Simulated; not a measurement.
# The gallium atom (doublet): density functionals in def2-TZVPD, part 2 of 2

Gaussian basis; def2-TZVPD, all electrons in the functionals, frozen cores in the correlation of double hybrids and RPA. The steps go on from the part before.

### 11 r2SCAN0 (unrestricted)

The input, in.yaml:

```yaml
crystal:
  periodic: [false, false, false]
  atoms:
    - {symbol: Ga, position_ang: [0.000000, 0.000000, 0.000000]}
basis:
  gaussian: {orbitals: def2-TZVPD}
magnetization: {spin_polarized: true, initial_magnetization: 1}
hamiltonian: {xc: {name: r2SCAN0}}
```

On the command line:

```sh
$ dft run in.yaml --threads 1 --pin off --events-out ev --progress --plain --max-ram 2393MiB
```

Standard output (excerpt; [...] marks lines left out):

```text
Functional definition: r2SCAN0
  name "r2SCAN0"
  cite "Bursch, Neugebauer, Ehlert & Grimme, J. Chem. Phys. 156, 134105 (2022) doi:10.1063/5.0086040"
  cite "Furness, Kaplan, Ning, Perdew & Sun, J. Phys. Chem. Lett. 11, 8208 (2020) doi:10.1021/acs.jpclett.0c02405"
  cite "Furness, Kaplan, Ning, Perdew & Sun, J. Phys. Chem. Lett. 11, 9248 (2020) doi:10.1021/acs.jpclett.0c03077"
  parent r2scan
[...]
339 factors; integrals over basis functions are off by at most 1.4e-4 eV
[...]
mean field -52375.52794499 eV, -1924.7651505704 hartree, gradient 5.4e-5 eV, S^2 0.756740; 0 other end points of the search recorded, 0 dependent functions left out
reference -52375.52795263 eV, -1924.7651508514 hartree; 16, 15 occupied and 38, 39 virtual orbitals, 339 factors
Total energy: -52375.52795263 eV, -1924.7651508514 hartree
```

Run time: 1.2 s. Hardware: 1 thread of AMD EPYC 9R14, shared host.

From the report: ⟨S²⟩ of the determinant 0.757 (pure doublet: 0.75).

### 12 BHLYP (unrestricted)

Edit in.yaml of step 11 so:

```diff
@@ -7,2 +7,2 @@
 magnetization: {spin_polarized: true, initial_magnetization: 1}
-hamiltonian: {xc: {name: r2SCAN0}}
+hamiltonian: {xc: {name: BHLYP}}
```

The command is unchanged.

Standard output:

```text
Functional definition: BHLYP
  name "BHLYP"
  cite "Becke, J. Chem. Phys. 98, 1372 (1993) doi:10.1063/1.464304"
  cite "Becke, Phys. Rev. A 38, 3098 (1988) doi:10.1103/PhysRevA.38.3098"
  cite "Lee, Yang & Parr, Phys. Rev. B 37, 785 (1988) doi:10.1103/PhysRevB.37.785"
  parameter a = 0.5
  exchange = (1 - a)*b88_x + a*exact_x
  correlation = lyp_c
339 factors; integrals over basis functions are off by at most 1.4e-4 eV
mean field evaluation 1: about -52376.0295 eV, gradient 4.9e0 eV
mean field evaluation 2: about -52376.0710 eV, gradient 4.6e0 eV
mean field evaluation 4: about -52376.0991 eV, gradient 5.4e-1 eV
mean field evaluation 8: about -52376.1010 eV, gradient 3.1e-3 eV
mean field -52376.10099529 eV, -1924.7862097804 hartree, gradient 1.1e-5 eV, S^2 0.754115; 0 other end points of the search recorded, 0 dependent functions left out
reference -52376.10109388 eV, -1924.7862134038 hartree; 16, 15 occupied and 38, 39 virtual orbitals, 339 factors
Total energy: -52376.10109388 eV, -1924.7862134038 hartree
```

Run time: 0.63 s. Hardware: 1 thread of AMD EPYC 9R14, shared host.

From the report: ⟨S²⟩ of the determinant 0.754 (pure doublet: 0.75).

### 13 CAM-B3LYP (unrestricted)

Edit in.yaml of step 12 so:

```diff
@@ -7,2 +7,2 @@
 magnetization: {spin_polarized: true, initial_magnetization: 1}
-hamiltonian: {xc: {name: BHLYP}}
+hamiltonian: {xc: {name: CAM-B3LYP}}
```

Same command.

Standard output (excerpt; [...] marks lines left out):

```text
Functional definition: CAM-B3LYP
  name "CAM-B3LYP"
  cite "Yanai, Tew & Handy, Chem. Phys. Lett. 393, 51 (2004) doi:10.1016/j.cplett.2004.06.011"
  cite "Iikura, Tsuneda, Yanai & Hirao, J. Chem. Phys. 115, 3540 (2001) doi:10.1063/1.1383587"
  cite "Becke, Phys. Rev. A 38, 3098 (1988) doi:10.1103/PhysRevA.38.3098"
  cite "Lee, Yang & Parr, Phys. Rev. B 37, 785 (1988) doi:10.1103/PhysRevB.37.785"
  cite "Vosko, Wilk & Nusair, Can. J. Phys. 58, 1200 (1980) doi:10.1139/p80-159"
[...]
  # Exact exchange under (alpha + beta erf(omega r))/r, Becke's under what is left of 1/r.
[...]
339 factors; integrals over basis functions are off by at most 1.4e-4 eV
101 factors; integrals over basis functions are off by at most 2.1e-4 eV
[...]
mean field -52379.88873563 eV, -1924.9254066706 hartree, gradient 9.0e-6 eV, S^2 0.753379; 0 other end points of the search recorded, 0 dependent functions left out
reference -52379.88880638 eV, -1924.9254092706 hartree; 16, 15 occupied and 38, 39 virtual orbitals, 339 factors
Total energy: -52379.88880638 eV, -1924.9254092706 hartree
```

Wall time 0.75 s (1 thread of AMD EPYC 9R14, shared host).

From the report: ⟨S²⟩ of the determinant 0.753 (pure doublet: 0.75).

### 14 wB97X-V (unrestricted)

Edit in.yaml of step 13 so:

```diff
@@ -7,2 +7,2 @@
 magnetization: {spin_polarized: true, initial_magnetization: 1}
-hamiltonian: {xc: {name: CAM-B3LYP}}
+hamiltonian: {xc: {name: wB97X-V}}
```

Launched as before.

Standard output (excerpt; [...] marks lines left out):

```text
Functional definition: wB97X-V
  name "wB97X-V"
  cite "Mardirossian & Head-Gordon, Phys. Chem. Chem. Phys. 16, 9904 (2014) doi:10.1039/C3CP54374A"
  cite "Becke, J. Chem. Phys. 107, 8554 (1997) doi:10.1063/1.475007"
  cite "Vydrov & Van Voorhis, J. Chem. Phys. 133, 244103 (2010) doi:10.1063/1.3521275"
[...]
      + integral(e_c_pw_opposite_spin*poly(b97_u_opposite, cos0, cos1)) + vv10(b, c)
339 factors; integrals over basis functions are off by at most 1.4e-4 eV
97 factors; integrals over basis functions are off by at most 7.0e-5 eV
[...]
mean field -52371.63552264 eV, -1924.6221066875 hartree, gradient 5.2e-5 eV, S^2 0.753729; 0 other end points of the search recorded, 0 dependent functions left out
reference -52371.63552317 eV, -1924.6221067070 hartree; 16, 15 occupied and 38, 39 virtual orbitals, 339 factors
Total energy: -52371.63552317 eV, -1924.6221067070 hartree
```

It took 2 s on 1 thread of AMD EPYC 9R14, shared host.

From the report: ⟨S²⟩ of the determinant 0.754 (pure doublet: 0.75).

### 15 wB97M-V (unrestricted)

Edit in.yaml of step 14 so:

```diff
@@ -7,2 +7,3 @@
 magnetization: {spin_polarized: true, initial_magnetization: 1}
-hamiltonian: {xc: {name: wB97X-V}}
+hamiltonian: {xc: {name: wB97M-V}}
+output: {orbitals: {seedname: orbitals}}
```

Same command.

Standard output (excerpt; [...] marks lines left out):

```text
Functional definition: wB97M-V
  name "wB97M-V"
  cite "Mardirossian & Head-Gordon, J. Chem. Phys. 144, 214110 (2016) doi:10.1063/1.4952647"
  cite "Becke, J. Chem. Phys. 107, 8554 (1997) doi:10.1063/1.475007"
  cite "Vydrov & Van Voorhis, J. Chem. Phys. 133, 244103 (2010) doi:10.1063/1.3521275"
  # Of w^i u^j: cxij and so on, Table III.
[...]
  gx(w, u) = 1 - cx + cx01*u + cx10*w
  gss(w, u) = css00 + css04*u^4 + css10*w + css20*w^2 + css43*w^4*u^3
  gos(w, u) = cos00 + cos10*w + (cos20 + cos21*u)*w^2 + (cos60 + cos61*u)*w^6
[...]
      + integral(e_c_pw_mod_opposite_spin*gos(b97_w_opposite, b97_u_opposite)) + vv10(b, c)
339 factors; integrals over basis functions are off by at most 1.4e-4 eV
97 factors; integrals over basis functions are off by at most 7.0e-5 eV
[...]
mean field -52373.88288132 eV, -1924.7046955957 hartree, gradient 4.6e-5 eV, S^2 0.752552; 0 other end points of the search recorded, 0 dependent functions left out
reference -52373.88290779 eV, -1924.7046965683 hartree; 16, 15 occupied and 38, 39 virtual orbitals, 339 factors
Total energy: -52373.88290779 eV, -1924.7046965683 hartree
```

Run time: 2.2 s. Hardware: 1 thread of AMD EPYC 9R14, shared host.

From the report: ⟨S²⟩ of the determinant 0.753 (pure doublet: 0.75).

### 16 HSE06 (unrestricted)

Edit in.yaml of step 15 so:

```diff
@@ -7,3 +7,2 @@
 magnetization: {spin_polarized: true, initial_magnetization: 1}
-hamiltonian: {xc: {name: wB97M-V}}
-output: {orbitals: {seedname: orbitals}}
+hamiltonian: {xc: {name: HSE06}}
```

The command is unchanged.

Standard output (excerpt; [...] marks lines left out):

```text
Functional definition: HSE06
  name "HSE06"
  cite "Heyd, Scuseria & Ernzerhof, J. Chem. Phys. 118, 8207 (2003) doi:10.1063/1.1564060"
  cite "Krukau, Vydrov, Izmaylov & Scuseria, J. Chem. Phys. 125, 224106 (2006) doi:10.1063/1.2404663"
  cite "Heyd & Scuseria, J. Chem. Phys. 120, 7274 (2004) doi:10.1063/1.1668634"
  cite "Ernzerhof & Perdew, J. Chem. Phys. 109, 3313 (1998) doi:10.1063/1.476928"
  cite "Perdew, Burke & Ernzerhof, Phys. Rev. Lett. 77, 3865 (1996) doi:10.1103/PhysRevLett.77.3865"
  parent pbe
[...]
  # The whole range is PBE's own exchange, as in plane waves. The composition of these papers is wPBEh.
[...]
339 factors; integrals over basis functions are off by at most 1.4e-4 eV
36 factors; integrals over basis functions are off by at most 1.6e-4 eV
[...]
mean field -52369.72498016 eV, -1924.5518955465 hartree, gradient 3.3e-5 eV, S^2 0.753744; 1 other end points of the search recorded, 0 dependent functions left out
reference -52369.72500485 eV, -1924.5518964535 hartree; 16, 15 occupied and 38, 39 virtual orbitals, 339 factors
Total energy: -52369.72500485 eV, -1924.5518964535 hartree
```

Run time: 1.1 s. Hardware: 1 thread of AMD EPYC 9R14, shared host.

From the report: ⟨S²⟩ of the determinant 0.754 (pure doublet: 0.75).

### 17 B2PLYP (unrestricted)

Edit in.yaml of step 16 so:

```diff
@@ -7,2 +7,3 @@
 magnetization: {spin_polarized: true, initial_magnetization: 1}
-hamiltonian: {xc: {name: HSE06}}
+hamiltonian: {xc: {name: B2PLYP}}
+correlation: {electrons: outside_noble_gas}
```

The command is unchanged.

Standard output (excerpt; [...] marks lines left out):

```text
Functional definition: B2PLYP
  name "B2PLYP"
  cite "Grimme, J. Chem. Phys. 124, 034108 (2006) doi:10.1063/1.2148954"
  cite "Becke, Phys. Rev. A 38, 3098 (1988) doi:10.1103/PhysRevA.38.3098"
  cite "Lee, Yang & Parr, Phys. Rev. B 37, 785 (1988) doi:10.1103/PhysRevB.37.785"
[...]
339 factors; integrals over basis functions are off by at most 1.4e-4 eV
[...]
mean field -52365.12404661 eV, -1924.3828143569 hartree, gradient 3.7e-6 eV, S^2 0.755256; 0 other end points of the search recorded, 0 dependent functions left out
14 core orbitals not correlated: weight in the atoms' cores, before any rotation towards them, 1.000 or more for the frozen orbitals, at most 0.000 for the correlated occupied ones
reference -52365.12413904 eV, -1924.3828177539 hartree; 2, 1 occupied and 38, 39 virtual orbitals, 339 factors
second order -1.20017639 eV of doubles, -0.00000000 eV of singles
Total energy: -52365.44818667 eV, -1924.3947262845 hartree
```

It took 0.69 s on 1 thread of AMD EPYC 9R14, shared host.

From the report: ⟨S²⟩ of the determinant 0.755 (pure doublet: 0.75).

### 18 PBE-QIDH (unrestricted)

Edit in.yaml of step 17 so:

```diff
@@ -7,3 +7,3 @@
 magnetization: {spin_polarized: true, initial_magnetization: 1}
-hamiltonian: {xc: {name: B2PLYP}}
+hamiltonian: {xc: {name: PBE-QIDH}}
 correlation: {electrons: outside_noble_gas}
```

The command is unchanged.

Standard output (excerpt; [...] marks lines left out):

```text
Functional definition: PBE-QIDH
  name "PBE-QIDH"
  cite "Brémond, Sancho-García, Pérez-Jiménez & Adamo, J. Chem. Phys. 141, 031101 (2014) doi:10.1063/1.4890314"
  cite "Perdew, Burke & Ernzerhof, Phys. Rev. Lett. 77, 3865 (1996) doi:10.1103/PhysRevLett.77.3865"
[...]
339 factors; integrals over basis functions are off by at most 1.4e-4 eV
[...]
mean field -52358.50639991 eV, -1924.1396203263 hartree, gradient 5.6e-6 eV, S^2 0.758019; 0 other end points of the search recorded, 0 dependent functions left out
14 core orbitals not correlated: weight in the atoms' cores, before any rotation towards them, 1.000 or more for the frozen orbitals, at most 0.000 for the correlated occupied ones
reference -52358.50640748 eV, -1924.1396206047 hartree; 2, 1 occupied and 38, 39 virtual orbitals, 339 factors
second order -1.08734211 eV of doubles, -0.00000000 eV of singles
Total energy: -52358.86885485 eV, -1924.1529402998 hartree
```

Run time: 0.69 s. Hardware: 1 thread of AMD EPYC 9R14, shared host.

From the report: ⟨S²⟩ of the determinant 0.758 (pure doublet: 0.75).

### 19 RPA-PBE

The input, in.yaml:

```yaml
crystal:
  periodic: [false, false, false]
  atoms:
    - {symbol: Ga, position_ang: [0.000000, 0.000000, 0.000000]}
basis:
  gaussian: {orbitals: def2-TZVPD}
magnetization: {spin_polarized: true, initial_magnetization: 1}
hamiltonian: {xc: {name: PBE}}
correlation: {method: rpa, electrons: outside_noble_gas}
```

Same command.

Standard output (excerpt; [...] marks lines left out):

```text
Functional definition: PBE
  name "PBE"
  cite "Perdew, Burke & Ernzerhof, Phys. Rev. Lett. 77, 3865 (1996) doi:10.1103/PhysRevLett.77.3865"
  parent pbe
[...]
339 factors; integrals over basis functions are off by at most 1.4e-4 eV
[...]
mean field -52368.73008661 eV, -1924.5153338828 hartree, gradient 3.8e-6 eV, S^2 0.752301; 5 other end points of the search recorded, 0 dependent functions left out
14 core orbitals not correlated: weight in the atoms' cores, before any rotation towards them, 0.999 or more for the frozen orbitals, at most 0.000 for the correlated occupied ones
reference -52333.00364581 eV, -1923.2024113998 hartree; 2, 1 occupied and 38, 39 virtual orbitals, 339 factors
Total energy: -52335.59386310 eV, -1923.2976001294 hartree
```

Wall time 1.4 s (1 thread of AMD EPYC 9R14, shared host).

From the report: ⟨S²⟩ of the determinant 0.752 (pure doublet: 0.75).

### 20 Side by side

| functional | energy (eV) | ⟨S²⟩ | time |
| --- | --- | --- | --- |
| SPW92 | -52294.0073 | 0.751 | 0.48 s |
| PBE | -52368.7301 | 0.752 | 0.9 s |
| BLYP | -52378.8509 | 0.752 | 0.72 s |
| revPBE | -52372.9598 | 0.753 | 0.87 s |
| r2SCAN | -52376.1993 | 0.756 | 2.4 s |
| B97M-V | -52366.4574 | 0.752 | 2.9 s |
| PBE0 | -52369.7357 | 0.754 | 0.66 s |
| B3LYP | -52378.1447 | 0.752 | 0.99 s |
| r2SCANh | -52375.9243 | 0.756 | 2 s |
| r2SCAN0 | -52375.5280 | 0.757 | 1.2 s |
| BHLYP | -52376.1011 | 0.754 | 0.63 s |
| CAM-B3LYP | -52379.8888 | 0.753 | 0.75 s |
| wB97X-V | -52371.6355 | 0.754 | 2 s |
| wB97M-V | -52373.8829 | 0.753 | 2.2 s |
| HSE06 | -52369.7250 | 0.754 | 1.1 s |
| B2PLYP | -52365.4482 | 0.755 | 0.69 s |
| PBE-QIDH | -52358.8689 | 0.758 | 0.69 s |
| RPA-PBE | -52335.5939 | 0.752 | 1.4 s |

Orbital levels of the runs that wrote orbitals: PBE HOMO -2.89, LUMO -2.63 eV; PBE0 HOMO -3.75, LUMO -1.86 eV; wB97M-V HOMO -5.41, LUMO 0.00 eV.

### 21 Outcome

The summary covers parts 1 to 2.

| quantity | value |
| --- | --- |
| spread of total energies | 85.9 eV |
| quickest, slowest | SPW92 0.48 s, B97M-V 2.9 s |

In words: Total energies of different functionals can't be ranked; only differences within one functional count. These atomic energies are the zero for atomisation energies at the same level.
